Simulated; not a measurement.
# C: rattled cells, part 2 of 2

Aim: for C, compute energies and forces of randomly disturbed cells.

DFT PBEsol, scalar-relativistic, plane waves, PAW. Earlier steps stand in the parts before.

### Step 7. Point rms move = 0.038 Å

A COD entry behind a cell of this session may itself be a prediction, so a difference from it is no test against experiment.

File input.yaml:

```yaml
crystal:
  lattice:
    - [1.8281630916, 0.8723757855, 9.7612079928]
    - [-0.5993342241, 0.9538071613, 9.6061981154]
    - [0.6849360738, -1.1254145335, 9.6345471229]
  atoms:
    - { symbol: C, position: [0.0048356415, 0.0366795364, 0.0345495796] }
    - { symbol: C, position: [0.9817388999, 0.9655963448, 0.9761818122] }
    - { symbol: C, position: [0.1031578221, 0.1011852664, 0.1219130165] }
    - { symbol: C, position: [0.9078177565, 0.8810843048, 0.88315475] }
    - { symbol: C, position: [0.1623639952, 0.1617335247, 0.1522574907] }
    - { symbol: C, position: [0.8448646452, 0.8629527098, 0.8213802548] }
    - { symbol: C, position: [0.3900017678, 0.3574095222, 0.3759944838] }
    - { symbol: C, position: [0.6197495189, 0.6306416386, 0.6231122303] }
    - { symbol: C, position: [0.4154807801, 0.4265195725, 0.4349691843] }
    - { symbol: C, position: [0.5699891728, 0.5761975799, 0.5764871977] }
basis:
  ecutwfc: 420
kpoints:
  mp_grid: { grid: [12, 12, 12] }
hamiltonian:
  xc: pbesol
scf:
  occupations: { method: gaussian, width: 0.05 }
output:
  forces: true
  stress: true
  eigenvalues: true
```

On the command line:

```console
dft run input.yaml --threads 2 --pin off --max-ram 5120MiB --backend cpu --events-out ev --progress --plain --runs-dir out
```

Output, cut to the lines that bear on the results:

```text
Warning: RAYON_NUM_THREADS=2 ignored (pool sized by the plan → 2); use --threads N
[...]
Pseudopotentials: kind: paw
Pseudopotential: C, paw, valence charge 4, recommended cutoff 420 eV (normal), C.paw
Functional definition: PBEsol
[...]
Crystal: 10 atoms, lattice volume = 47.548 Å³
Basis set: ecut = 420 eV, 899 PW (Γ), FFT grids on a1−a3, −a1+a2, a2, exchange–correlation on 32×36×144 points (8 copies of the dense FFT grid, shifted against one another)
Bands: 30, of which v1, the nominal top of the filled ones, is band 20 counted from 1 (19 counted from 0)
Symmetry: 1 space group operations
Space group: P1 (ITA 1), of the structure as read, at distance tolerance 3.6e-5 Å
k-points: 868 of 1728 (time reversal used)
[...]
SCF iter   1: F=—  HF=-2461.140973 eV  |F-HF|=—  |Δ(HF+E_count)|=         —  Δρ=1.48e-2  dr2=8.35e-2  ethr=1.77e-3  ⟨swp⟩=6.0  Hψ=127663  notcnv=0  defer=684
[...]
SCF iter   6: F=-2461.112842 eV  HF=-2461.112842 eV  |F-HF|=1.78e-9  |Δ(HF+E_count)|=   6.02e-8  Δρ=7.77e-6  dr2=8.61e-9  ethr=2.50e-10  ⟨swp⟩=9.8  Hψ=117010  notcnv=0
[...]
SCF converged after 6 iterations
Free energy (F): -2461.112842 eV
[...]
E sigma→0 (E₀):  -2461.112842 eV
Fermi energy:    18.821713 eV
[...]
--- Forces (eV/Å), atoms counted from 1 ---
  atom   1  C      6.78463312     2.82701421    -2.86875053
  atom   2  C     -3.71287543    -0.93715753     1.44515811
  atom   3  C     -0.93855102    -0.03944609     0.50627906
  atom   4  C     -1.48957935    -0.01015868     2.18637368
  atom   5  C     -0.50826704     1.94114894     0.17066535
  atom   6  C      0.94040056    -2.47887843    -3.15111490
  atom   7  C     -7.17169708    -2.97898923     2.44174141
  atom   8  C      3.77406756     0.98958430    -0.40731028
[...]
--- Stress (GPa, compression-positive) ---
       81.853462      55.673450     -80.835779
       55.673451     123.136114     -32.807188
      -80.835783     -32.807191     128.709566
  P = ⅓ Tr σ = 111.2330 GPa (1112.330 kbar)
--- Band table (eV; the first three rows and the last of 868) ---
[...]
```

Run time: 81 s. Hardware: 2 threads of Intel Xeon at 2.70GHz, shared host; peak memory 1.2 GiB.

### Step 8. Variant: preconditioner local_kerker, chi_scale 0.3

input.yaml, as its differences from that of step 7:

```diff
@@ -24,5 +24,7 @@
   occupations: { method: gaussian, width: 0.05 }
+  mixing: { preconditioner: local_kerker }
+  initial_density: { chi_scale: 0.3 }
 output:
   forces: true
+  eigenvalues: true
   stress: true
-  eigenvalues: true
```

On the command line:

```console
dft run input.yaml --threads 2 --pin off --max-ram 5120MiB --backend cpu --events-out ev --progress --plain --runs-dir out
```

Output, cut to the lines that bear on the results:

```text
Warning: RAYON_NUM_THREADS=2 ignored (pool sized by the plan → 2); use --threads N
[...]
[... 3 set-up lines as earlier in the session ...]
[...]
Crystal: 10 atoms, lattice volume = 47.548 Å³
Basis set: ecut = 420 eV, 899 PW (Γ), FFT grids on a1−a3, −a1+a2, a2, exchange–correlation on 32×36×144 points (8 copies of the dense FFT grid, shifted against one another)
Bands: 30, of which v1, the nominal top of the filled ones, is band 20 counted from 1 (19 counted from 0)
[... 2 set-up lines as earlier in the session ...]
k-points: 868 of 1728 (time reversal used)
[...]
SCF iter   1: F=—  HF=-2465.360137 eV  |F-HF|=—  |Δ(HF+E_count)|=         —  Δρ=1.89e-1  dr2=1.16e1  ethr=3.10e-3  ⟨swp⟩=6.0  Hψ=124982  notcnv=0  defer=313
[...]
SCF iter   7: F=-2461.112842 eV  HF=-2461.112842 eV  |F-HF|=8.45e-9  |Δ(HF+E_count)|=   1.65e-7  Δρ=5.66e-6  dr2=1.68e-8  ethr=2.50e-10  ⟨swp⟩=11.7  Hψ=128049  notcnv=0
[...]
SCF converged after 7 iterations
Free energy (F): -2461.112842 eV
[...]
E sigma→0 (E₀):  -2461.112842 eV
Fermi energy:    18.821763 eV
[...]
--- Forces (eV/Å), atoms counted from 1 ---
  atom   1  C      6.78466028     2.82703623    -2.86871690
  atom   2  C     -3.71286924    -0.93716257     1.44510017
  atom   3  C     -0.93855784    -0.03945714     0.50637704
  atom   4  C     -1.48957451    -0.01015837     2.18637099
  atom   5  C     -0.50827795     1.94116626     0.17060130
  atom   6  C      0.94040247    -2.47890081    -3.15113267
  atom   7  C     -7.17174832    -2.97901299     2.44171026
  atom   8  C      3.77410249     0.98959347    -0.40738601
[...]
--- Stress (GPa, compression-positive) ---
       81.853620      55.673604     -80.835747
       55.673606     123.136248     -32.807223
      -80.835747     -32.807226     128.709558
  P = ⅓ Tr σ = 111.2331 GPa (1112.331 kbar)
--- Band table (eV; the first three rows and the last of 868) ---
[...]
```

It took 76 s on 2 threads of Intel Xeon at 2.70GHz, shared host; peak memory 1.2 GiB.

| run | ending | energy change | pressure (GPa) | gap (eV) | force (eV/Å) | cycles | time |
| --- | --- | --- | --- | --- | --- | --- | --- |
| step 7 | converged | 0 | 111.2 | 2.16 | 8.14 | 6 | 81 s |
| variant | converged | 0.0 meV/atom | 111.2 | 2.16 | 8.14 | 7 | 76 s |

Same state: the changed mixing and start leaves the energy within 0.5 meV/atom. Cost: 7 SCF cycles against 6.

### Step 9. At rms move = 0.117 Å

File input.yaml:

```yaml
crystal:
  lattice:
    - [1.300937342, 0.7233746866, 10.4938808945]
    - [-1.2244617508, 0.7502786265, 10.4827022175]
    - [0.061537291, -1.4238977153, 10.4848014119]
  atoms:
    - { symbol: C, position: [0.0792079961, 0.0334180124, -0.0318471462] }
    - { symbol: C, position: [1.0280949276, 0.9343594695, 0.9448757834] }
    - { symbol: C, position: [0.1166524624, 0.1072883245, 0.1013098718] }
    - { symbol: C, position: [0.843738338, 0.9007508428, 0.9273229369] }
    - { symbol: C, position: [0.130404525, 0.1744310446, 0.1720927673] }
    - { symbol: C, position: [0.8185568159, 0.7925499392, 0.9144614841] }
    - { symbol: C, position: [0.3629868131, 0.3843180492, 0.3761157818] }
    - { symbol: C, position: [0.6301761102, 0.645394132, 0.608554446] }
    - { symbol: C, position: [0.4325390491, 0.4370850623, 0.4129177762] }
    - { symbol: C, position: [0.5576429627, 0.5904051236, 0.5741962987] }
basis:
  ecutwfc: 420
kpoints:
  mp_grid: { grid: [12, 12, 12] }
hamiltonian:
  xc: pbesol
scf:
  occupations: { method: gaussian, width: 0.05 }
output:
  forces: true
  stress: true
  eigenvalues: true
```

On the command line:

```console
dft run input.yaml --threads 2 --pin off --max-ram 5120MiB --backend cpu --events-out ev --progress --plain --runs-dir out
```

Output, cut to the lines that bear on the results:

```text
[...]
SCF converged after 6 iterations
Free energy (F): -2463.513459 eV
[...]
E sigma→0 (E₀):  -2463.513459 eV
Fermi energy:    15.713614 eV
[...]
--- Forces (eV/Å), atoms counted from 1 ---
  atom   1  C     -1.77896948    -5.84677989    -2.64177630
  atom   2  C     -7.50606135    -1.60898369     8.17663567
  atom   3  C     -1.02605014     0.13878458     2.09123809
  atom   4  C      1.37562604     2.30121512     0.67681247
  atom   5  C      3.99545399    -3.36602213    -1.22806747
  atom   6  C     -4.23846725     4.28656667     0.43563987
  atom   7  C      1.98036697     5.55220474     2.06733003
  atom   8  C      7.09935510     1.67295673    -6.84164261
[...]
--- Stress (GPa, compression-positive) ---
        3.705810      14.894401      -6.976082
       14.894404      17.566149      -0.202197
       -6.976095      -0.202205      -5.496291
  P = ⅓ Tr σ = 5.2586 GPa (52.586 kbar)
--- Band table (eV; the first three rows and the last of 868) ---
[...]
```

It took 86 s on 2 threads of Intel Xeon at 2.70GHz, shared host; peak memory 1.3 GiB.

### Step 10. Variant: preconditioner local_kerker

input.yaml, as its differences from that of step 9:

```diff
@@ -24,5 +24,6 @@
   occupations: { method: gaussian, width: 0.05 }
+  mixing: { preconditioner: local_kerker }
 output:
   forces: true
+  eigenvalues: true
   stress: true
-  eigenvalues: true
```

On the command line:

```console
dft run input.yaml --threads 2 --pin off --max-ram 5120MiB --backend cpu --events-out ev --progress --plain --runs-dir out
```

Output, cut to the lines that bear on the results:

```text
Warning: RAYON_NUM_THREADS=2 ignored (pool sized by the plan → 2); use --threads N
[...]
[... 3 set-up lines as earlier in the session ...]
[...]
Crystal: 10 atoms, lattice volume = 57.217 Å³
Basis set: ecut = 420 eV, 1113 PW (Γ), FFT grids on a1−a3, −a1+a2, a2, exchange–correlation on 36×36×144 points (8 copies of the dense FFT grid, shifted against one another)
Bands: 30, of which v1, the nominal top of the filled ones, is band 20 counted from 1 (19 counted from 0)
[... 2 set-up lines as earlier in the session ...]
k-points: 868 of 1728 (time reversal used)
[...]
SCF iter   1: F=—  HF=-2463.524511 eV  |F-HF|=—  |Δ(HF+E_count)|=         —  Δρ=7.30e-3  dr2=4.62e-2  ethr=1.77e-3  ⟨swp⟩=6.2  Hψ=125986  notcnv=0  defer=415
[...]
SCF iter   6: F=-2463.513459 eV  HF=-2463.513459 eV  |F-HF|=3.98e-8  |Δ(HF+E_count)|=   3.50e-8  Δρ=1.22e-5  dr2=6.52e-8  ethr=2.50e-10  ⟨swp⟩=9.8  Hψ=113275  notcnv=0
[...]
SCF converged after 6 iterations
Free energy (F): -2463.513459 eV
[...]
E sigma→0 (E₀):  -2463.513459 eV
Fermi energy:    15.713676 eV
[...]
--- Forces (eV/Å), atoms counted from 1 ---
  atom   1  C     -1.77897054    -5.84674029    -2.64195308
  atom   2  C     -7.50603239    -1.60894606     8.17661886
  atom   3  C     -1.02605718     0.13879057     2.09117546
  atom   4  C      1.37563033     2.30122570     0.67685995
  atom   5  C      3.99543605    -3.36601484    -1.22804627
  atom   6  C     -4.23846775     4.28655191     0.43568921
  atom   7  C      1.98036130     5.55209806     2.06722740
  atom   8  C      7.09940383     1.67294185    -6.84155596
[...]
--- Stress (GPa, compression-positive) ---
        3.705970      14.894478      -6.976019
       14.894480      17.566166      -0.202243
       -6.976017      -0.202243      -5.496013
  P = ⅓ Tr σ = 5.2587 GPa (52.587 kbar)
--- Band table (eV; the first three rows and the last of 868) ---
[...]
```

Wall time 89 s (2 threads of Intel Xeon at 2.70GHz, shared host); peak memory 1.3 GiB.

| run | ending | energy change | pressure (GPa) | gap (eV) | force (eV/Å) | cycles | time |
| --- | --- | --- | --- | --- | --- | --- | --- |
| step 9 | converged | 0 | 5.3 | 1.85 | 11.22 | 6 | 86 s |
| variant | converged | 0.0 meV/atom | 5.3 | 1.85 | 11.22 | 6 | 89 s |

Energy and cycle count are those of the reference, so the change (mixing) left the result and the number of cycles as they were.

### Step 11. The scan collected

Collected from the runs (energy zero: the undisturbed cell):

| rms move (Å) | ΔE (meV/atom) | largest force (eV/Å) | shortest distance (Å) | pressure (GPa) | gap on the mesh (eV) |
| --- | --- | --- | --- | --- | --- |
| 0.000 | 0.0 | 0.00 | 1.54 | 0.0 | 4.38 |
| 0.038 | 550.0 | 8.14 | 1.30 | 111.2 | 2.16 |
| 0.045 | 62.2 | 3.05 | 1.47 | -2.9 | 3.33 |
| 0.117 | 310.0 | 11.22 | 1.34 | 5.3 | 1.85 |
| 0.315 | 2358.4 | 47.94 | 1.01 | 97.2 | 0.00 |

Where the gap reads zero, the mesh chosen for the insulator is on the coarse side.

### Step 12. Outcome

What follows sums up all 2 parts.

| quantity | value |
| --- | --- |
| costliest cell | 2358.4 meV/atom at an rms move of 0.315 Å |
| step 6, run with xc_grid 4 (against step 5) | 0.0 meV/atom |
| step 8, run with preconditioner local_kerker, chi_scale 0.3 (against step 7) | 0.0 meV/atom |
| step 10, run with preconditioner local_kerker (against step 9) | 0.0 meV/atom |

**Reading.** The cost runs from 62.2 to 2358.4 meV/atom. Energy over the square of the rms move lies between 22.6 and 387.0 eV/Å² per atom; a harmonic solid under isotropic random moves would keep it roughly constant, while strain and close contacts change it. The gap on the mesh, 4.38 eV at the start, reads zero at rms move = 0.315. Where forces pass 15 eV/Å atoms stand far too close, the PAW spheres overlap strongly and those numbers are rough.
